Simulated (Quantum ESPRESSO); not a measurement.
Here is a Quantum ESPRESSO 7.5 calculation.

File pw.in:

```
&CONTROL
  calculation = 'scf'
  prefix = 'pwscf'
  outdir = './tmp'
  pseudo_dir = './pseudo'
  tprnfor = .true.
  tstress = .true.
  disk_io = 'low'
/
&SYSTEM
  ibrav = 0
  nat = 4
  ntyp = 2
  ecutwfc = 45
  ecutrho = 360
  nbnd = 24
  input_dft = 'revpbe'
  occupations = 'smearing'
  smearing = 'mv'
  degauss = 0.00734986
  vdw_corr = 'grimme-d3'
  dftd3_version = 4
  dftd3_threebody = .false.
/
&ELECTRONS
  conv_thr = 8d-10
  electron_maxstep = 120
  mixing_beta = 0.5
/
ATOMIC_SPECIES
Li     6.9400 li_pbe_v1.4.uspp.F.UPF
Mg    24.3050 mg_pbe_v1.4.uspp.F.UPF
CELL_PARAMETERS angstrom
   4.4110690000    0.0000000000    0.0000000000
   0.0000000000    4.4110690000    0.0000000000
   0.0000000000    0.0000000000    4.4110690000
ATOMIC_POSITIONS crystal
Li     0.9912616600    0.9902573700    0.9889179700
Mg     0.5043362700    0.4885640000    0.9969023900
Mg     0.4857634600    0.0039003800    0.5157753400
Mg     0.0186386100    0.5172782500    0.4984043000
K_POINTS automatic
6 6 6 0 0 0
```

Contents of pp_density.in:

```
&INPUTPP
  prefix = 'pwscf'
  outdir = './tmp'
  filplot = 'density.dat'
  plot_num = 0
/
&PLOT
  nfile = 1
  filepp(1) = 'density.dat'
  iflag = 3
  output_format = 6
  fileout = 'density.cube'
/
```

Contents of pp_potential.in:

```
&INPUTPP
  prefix = 'pwscf'
  outdir = './tmp'
  filplot = 'potential.dat'
  plot_num = 11
/
&PLOT
  nfile = 1
  filepp(1) = 'potential.dat'
  iflag = 3
  output_format = 6
  fileout = 'potential.cube'
/
```

The input pp_potential_ks.in:

```
&INPUTPP
  prefix = 'pwscf'
  outdir = './tmp'
  filplot = 'potential_ks.dat'
  plot_num = 1
/
&PLOT
  nfile = 1
  filepp(1) = 'potential_ks.dat'
  iflag = 3
  output_format = 6
  fileout = 'potential_ks.cube'
/
```

Potentials or basis: GBRV 1.5 PBE.

Command:

```console
$ OMP_NUM_THREADS=1 pw.x -in pw.in > pw.out
$ OMP_NUM_THREADS=1 pp.x -in pp_density.in > pp_density.out
$ OMP_NUM_THREADS=1 pp.x -in pp_potential.in > pp_potential.out
$ OMP_NUM_THREADS=1 pp.x -in pp_potential_ks.in > pp_potential_ks.out
```

Task: Estimate the band gap on the k mesh.

Result: None (metal or under the smearing width).

Task: Estimate the largest force.

Result: 0.465 eV/Å.

Forces in eV/Å, atoms in the order of the input:
```
Li   0.052  0.116  0.159
Mg   0.055  0.139  0.158
Mg   0.292 -0.022 -0.267
Mg  -0.399 -0.233 -0.050
```

Caveat: the potentials were made for another functional, which shifts forces and pressure.

Cost: the Quantum ESPRESSO run behind this (4 atoms in its input) took 89 s of wall time on one thread of Intel Xeon Platinum 8488C (Sapphire Rapids). The host was shared with other jobs, which can slow a run.
